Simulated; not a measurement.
# GeH₂ (triplet): correlated methods under varied settings at scale of all distances = 0.895

What do other methods and options give for GeH₂ (triplet) at this geometry, and how long do they take?

Computed with an electronic-structure code, Gaussian basis. Level: the settings change from run to run.

10 further runs of the same task are left out: 8 that didn't finish, 2 set aside as unsound or not needed.

### Step 1. The system

The geometry derives from a PBE0/def2-TZVP stationary point (not a proven minimum). All distances are scaled together. No spin-orbit coupling is included. The filled d shell of Ge may be among the frozen orbitals whatever the setting's name suggests; the logs give the count.

3 atoms, charge 0, spin multiplicity 3.

Atoms are counted from 1 here; the program's logs count them from 0.

Bond lengths: Ge1–H2 1.379 Å, Ge1–H3 1.379 Å. Angles: H2–Ge1–H3 120.0°.

As a file:

```xyz
3
charge 0, multiplicity 3
Ge    0.0000   -0.0186    0.0000
H     0.0000    0.6704   -1.1943
H     0.0000    0.6704    1.1943
```

### Step 2. HF/cc-pVDZ

in.yaml

```yaml
crystal:
  periodic: [false, false, false]
  atoms:
    - {symbol: Ge, position_ang: [0.000000, -0.018604, 0.000000]}
    - {symbol: H, position_ang: [0.000000, 0.670384, -1.194289]}
    - {symbol: H, position_ang: [0.000000, 0.670384, 1.194289]}
basis:
  gaussian: {orbitals: cc-pVDZ, point_charges: [{charge: 0.50, position_ang: [2.604, 0.700, -0.040]}]}
magnetization: {spin_polarized: true, initial_magnetization: 2}
hamiltonian: {xc: hf}
accuracy: high
output: {forces: true, orbitals: {seedname: orbitals}}
```

On the command line:

```sh
> dft run in.yaml --threads 1 --pin off --events-out ev --progress --plain --max-ram 2393MiB
```

Standard output:

```text
Functional definition: HF
  name "HF"
  cite "Fock, Z. Phys. 61, 126 (1930) doi:10.1007/BF01340294"
  parent pbe
  exchange = exact_x
  correlation = 0
721 factors; integrals over basis functions are off by at most 4.4e-9 eV
mean field evaluation 1: about -56501.5839 eV, gradient 6.6e0 eV
mean field evaluation 2: about -56501.5919 eV, gradient 6.6e0 eV
mean field evaluation 4: about -56502.1744 eV, gradient 6.5e-1 eV
mean field evaluation 8: about -56502.1841 eV, gradient 8.6e-3 eV
mean field -56502.18408644 eV, -2076.4169666207 hartree, gradient 1.3e-8 eV, S^2 2.006049; 0 other end points of the search recorded, 0 dependent functions left out
the calculation of the forces begins
reference -56502.18408644 eV, -2076.4169666207 hartree; 18, 16 occupied and 19, 21 virtual orbitals, 721 factors
Total energy: -56502.18408644 eV, -2076.4169666207 hartree
Atom 0 at     0.000000    -0.018604     0.000000 Å, force     0.338594    -3.679810     0.001683 eV/Å
Atom 1 at     0.000000     0.670384    -1.194289 Å, force    -0.097130     1.887506    -3.340145 eV/Å
Atom 2 at     0.000000     0.670384     1.194289 Å, force    -0.093741     1.883573     3.334639 eV/Å
Dipole moment:    -0.234491    -0.033194     0.003097 e Å
```

Wall time 1.1 s (1 thread of Arm Neoverse V1, shared host).

From the report: ⟨S²⟩ of the determinant 2.006 (pure triplet: 2.00).

### Step 3. NEVPT2(2,5)/cc-pVDZ

in.yaml

```yaml
crystal:
  periodic: [false, false, false]
  atoms:
    - {symbol: Ge, position_ang: [0.000000, -0.018604, 0.000000]}
    - {symbol: H, position_ang: [0.000000, 0.670384, -1.194289]}
    - {symbol: H, position_ang: [0.000000, 0.670384, 1.194289]}
basis:
  gaussian: {orbitals: cc-pVDZ}
magnetization: {spin_polarized: false, initial_magnetization: 2}
correlation: {method: sc_nevpt2, electrons: valence, active_space: {window: {electrons: 2, orbitals: 5}}}
accuracy: high
```

The command is unchanged.

Standard output:

```text
Functional definition: HF
  name "HF"
  cite "Fock, Z. Phys. 61, 126 (1930) doi:10.1007/BF01340294"
  parent pbe
  exchange = exact_x
  correlation = 0
721 factors; integrals over basis functions are off by at most 4.4e-9 eV
mean field evaluation 1: about -56501.3462 eV, gradient 7.8e0 eV
mean field evaluation 2: about -56501.3527 eV, gradient 7.8e0 eV
mean field evaluation 4: about -56501.9326 eV, gradient 6.6e-1 eV
mean field evaluation 8: about -56501.9371 eV, gradient 3.9e-4 eV
mean field -56501.93711214 eV, -2076.4078904826 hartree, gradient 1.6e-8 eV, S^2 2.000000; 0 other end points of the search recorded, 0 dependent functions left out
reference -56501.93711214 eV, -2076.4078904826 hartree; 18, 16 occupied and 19, 21 virtual orbitals, 721 factors
state -56502.02046720 eV, -2076.4109537247 hartree
state -56502.02046720 eV, -2076.4109537247 hartree; corrected -56504.40748597 eV, -2076.4986750465 hartree
WARN: 1 active orbitals are nearly empty or full. The corrections depend on them more than the energy does, and are more stable in an active space without them
Total energy: -56504.40748597 eV, -2076.4986750465 hartree
```

Wall time 3 s (1 thread of Arm Neoverse V1, shared host).

From the report: 8 determinants; active occupations 1.00, 1.00, 0.00, 0.00, 0.00. The report marks this result as in doubt.

### Step 4. CCSDT(Q)/def2-mTZVP

in.yaml

```yaml
crystal:
  periodic: [false, false, false]
  atoms:
    - {symbol: Ge, position_ang: [0.000000, -0.018604, 0.000000]}
    - {symbol: H, position_ang: [0.000000, 0.670384, -1.194289]}
    - {symbol: H, position_ang: [0.000000, 0.670384, 1.194289]}
basis:
  gaussian: {orbitals: def2-mTZVP}
magnetization: {spin_polarized: true, initial_magnetization: 2}
hamiltonian: {xc: {name: PBE0}}
correlation: {method: ccsdt_q, electrons: outside_noble_gas}
output: {forces: true}
```

Launched as before.

Standard output:

```text
Functional definition: PBE0
  name "PBE0"
  cite "Adamo & Barone, J. Chem. Phys. 110, 6158 (1999) doi:10.1063/1.478522"
  cite "Perdew, Burke & Ernzerhof, Phys. Rev. Lett. 77, 3865 (1996) doi:10.1103/PhysRevLett.77.3865"
  parent pbe
  parameter a = 0.25
  parameter kappa = 0.804
  parameter beta = 0.06672455060314922
  exchange = (1 - a)*pbe_x(kappa = kappa, mu = beta*pi^2/3) + a*exact_x
  correlation = pbe_c(beta = beta)
632 factors; integrals over basis functions are off by at most 2.2e-7 eV
mean field evaluation 1: about -56539.9829 eV, gradient 9.7e0 eV
mean field evaluation 2: about -56539.9818 eV, gradient 9.7e0 eV
mean field evaluation 4: about -56540.2673 eV, gradient 1.4e0 eV
mean field evaluation 8: about -56540.2725 eV, gradient 1.9e-2 eV
mean field -56540.27252655 eV, -2077.8166909777 hartree, gradient 4.4e-6 eV, S^2 2.002403; 0 other end points of the search recorded, 0 dependent functions left out
14 core orbitals not correlated: weight in the atoms' cores, before any rotation towards them, 0.998 or more for the frozen orbitals, at most 0.001 for the correlated occupied ones
reference -56502.33360504 eV, -2076.4224613279 hartree; 4, 2 occupied and 24, 26 virtual orbitals, 632 factors
second order -1.65656008 eV of doubles, -0.11563568 eV of singles
cycle   1  -2.05827900 eV  change   -2.9e-1 eV  update   4.3e-2
cycle   2  -2.21175816 eV  change   -1.5e-1 eV  update   1.7e-2
cycle   3  -2.21869431 eV  change   -6.9e-3 eV  update   4.7e-3
cycle   4  -2.22168039 eV  change   -3.0e-3 eV  update   2.0e-3
cycle   5  -2.22109798 eV  change    5.8e-4 eV  update   6.1e-4
cycle   6  -2.22112554 eV  change   -2.8e-5 eV  update   1.9e-4
cycle   7  -2.22124337 eV  change   -1.2e-4 eV  update   6.5e-5
cycle   8  -2.22123387 eV  change    9.5e-6 eV  update   1.9e-5
cycle   9  -2.22122448 eV  change    9.4e-6 eV  update   7.2e-6
cycle  10  -2.22122536 eV  change   -8.8e-7 eV  update   2.7e-6
cycle  11  -2.22122602 eV  change   -6.6e-7 eV  update   9.8e-7
cycle  12  -2.22122563 eV  change    3.8e-7 eV  update   2.8e-7
perturbative correction -0.00044271 eV, -0.0000162693 hartree
the calculation of the forces begins
mean field evaluation 16: about -56502.3333 eV, gradient 1.6e1 eV
Total energy: -56504.55527338 eV, -2076.5041061336 hartree
Atom 0 at     0.000000    -0.018604     0.000000 Å, force     0.000000    -3.953919    -0.000000 eV/Å
Atom 1 at     0.000000     0.670384    -1.194289 Å, force     0.000000     1.976959    -3.623321 eV/Å
Atom 2 at     0.000000     0.670384     1.194289 Å, force     0.000000     1.976959     3.623321 eV/Å
Dipole moment:    -0.000000     0.018410     0.000000 e Å
```

It took 18 s on 1 thread of Arm Neoverse V1, shared host; peak memory 0.32 GiB.

From the report: ⟨S²⟩ of the determinant 2.002 (pure triplet: 2.00); correlation -2.2217 eV; T1 0.015; largest double amplitude 0.04. The orbitals are Kohn-Sham ones, so correlation energy and T1 don't compare with those on Hartree-Fock orbitals.

### Step 5. CASSCF(2,6)/cc-pVDZ

in.yaml

```yaml
crystal:
  periodic: [false, false, false]
  atoms:
    - {symbol: Ge, position_ang: [0.000000, -0.018604, 0.000000]}
    - {symbol: H, position_ang: [0.000000, 0.670384, -1.194289]}
    - {symbol: H, position_ang: [0.000000, 0.670384, 1.194289]}
basis:
  gaussian: {orbitals: cc-pVDZ}
magnetization: {spin_polarized: false, initial_magnetization: 2}
correlation: {active_space: {window: {electrons: 2, orbitals: 6}, states: [{multiplicity: 3, weights: [1, 1]}], root: 1}}
accuracy: high
output: {forces: true}
```

Launched as before.

Standard output (excerpt; [...] marks lines left out):

```text
Functional definition: HF
  name "HF"
  cite "Fock, Z. Phys. 61, 126 (1930) doi:10.1007/BF01340294"
  parent pbe
[...]
721 factors; integrals over basis functions are off by at most 4.4e-9 eV
[...]
mean field -56501.93711214 eV, -2076.4078904826 hartree, gradient 1.6e-8 eV, S^2 2.000000; 0 other end points of the search recorded, 0 dependent functions left out
reference -56501.93711214 eV, -2076.4078904826 hartree; 18, 16 occupied and 19, 21 virtual orbitals, 721 factors
state -56502.01121722 eV, -2076.4106137942 hartree
state -56495.99917517 eV, -2076.1896753239 hartree
[...]
Total energy: -56495.99917517 eV, -2076.1896753239 hartree
Atom 0 at     0.000000    -0.018604     0.000000 Å, force    -0.000000    -7.892494     0.000000 eV/Å
Atom 1 at     0.000000     0.670384    -1.194289 Å, force     0.000000     3.946247    -3.461332 eV/Å
Atom 2 at     0.000000     0.670384     1.194289 Å, force    -0.000000     3.946247     3.461332 eV/Å
Dipole moment:     0.000000     0.418136    -0.000000 e Å
```

It took 3.2 s on 1 thread of Arm Neoverse V1, shared host.

From the report: 36 determinants; active occupations (of the averaged states) 1.00, 0.50, 0.50, 0.00, 0.00, 0.00.

### Step 6. CISD/def2-mTZVP

in.yaml

```yaml
crystal:
  periodic: [false, false, false]
  atoms:
    - {symbol: Ge, position_ang: [0.000000, -0.018604, 0.000000]}
    - {symbol: H, position_ang: [0.000000, 0.670384, -1.194289]}
    - {symbol: H, position_ang: [0.000000, 0.670384, 1.194289]}
basis:
  gaussian: {orbitals: def2-mTZVP}
magnetization: {spin_polarized: false, initial_magnetization: 2}
correlation: {active_space: {ras: {orbitals: [16, 2, 24], electrons: 34, max_holes: 2, max_particles: 2}, fixed_orbitals: true}}
```

Same command.

Standard output:

```text
Functional definition: HF
  name "HF"
  cite "Fock, Z. Phys. 61, 126 (1930) doi:10.1007/BF01340294"
  parent pbe
  exchange = exact_x
  correlation = 0
412 factors; integrals over basis functions are off by at most 7.7e-4 eV
mean field evaluation 1: about -56502.0195 eV, gradient 8.5e0 eV
mean field evaluation 2: about -56502.0196 eV, gradient 8.5e0 eV
mean field evaluation 4: about -56502.6143 eV, gradient 2.0e0 eV
mean field evaluation 8: about -56502.6242 eV, gradient 1.7e-3 eV
mean field -56502.62418925 eV, -2076.4331401006 hartree, gradient 9.6e-7 eV, S^2 2.000000; 0 other end points of the search recorded, 0 dependent functions left out
reference -56502.62418925 eV, -2076.4331401006 hartree; 18, 16 occupied and 24, 26 virtual orbitals, 412 factors
state -56510.63021145 eV, -2076.7273559900 hartree
Total energy: -56510.63021145 eV, -2076.7273559900 hartree
```

Run time: 75 s. Hardware: 1 thread of Arm Neoverse V1, shared host; peak memory 0.41 GiB.

From the report: 313,414 determinants.

### Step 7. The runs in one table

 † marks a result that the program doubts.

| level | correlated | functions | energy (eV) | time |
| --- | --- | --- | --- | --- |
| HF/cc-pVDZ (beside a point charge) |  | 37 | -56502.1841 | 1.1 s |
| NEVPT2(2,5)/cc-pVDZ † | valence | 37 | -56504.4075 | 3 s |
| CCSDT(Q)/def2-mTZVP (on PBE0 orbitals) | outside noble gas | 42 | -56504.5553 | 18 s |
| CASSCF(2,6)/cc-pVDZ (excited root 1 of an average) |  | 37 | -56495.9992 | 3.2 s |
| CISD/def2-mTZVP | all | 42 | -56510.6302 | 75 s |

### Step 8. What came out

```
quantity                                      value
    runs                                          5
quickest  HF/cc-pVDZ (beside a point charge), 1.1 s
 slowest                      CISD/def2-mTZVP, 75 s
```

**Reading.** Total energies in different bases, with other cores or another treatment of relativity can't be set against each other. CISD/def2-mTZVP took 66 times as long as HF/cc-pVDZ (beside a point charge); the jobs differ in more than the method.
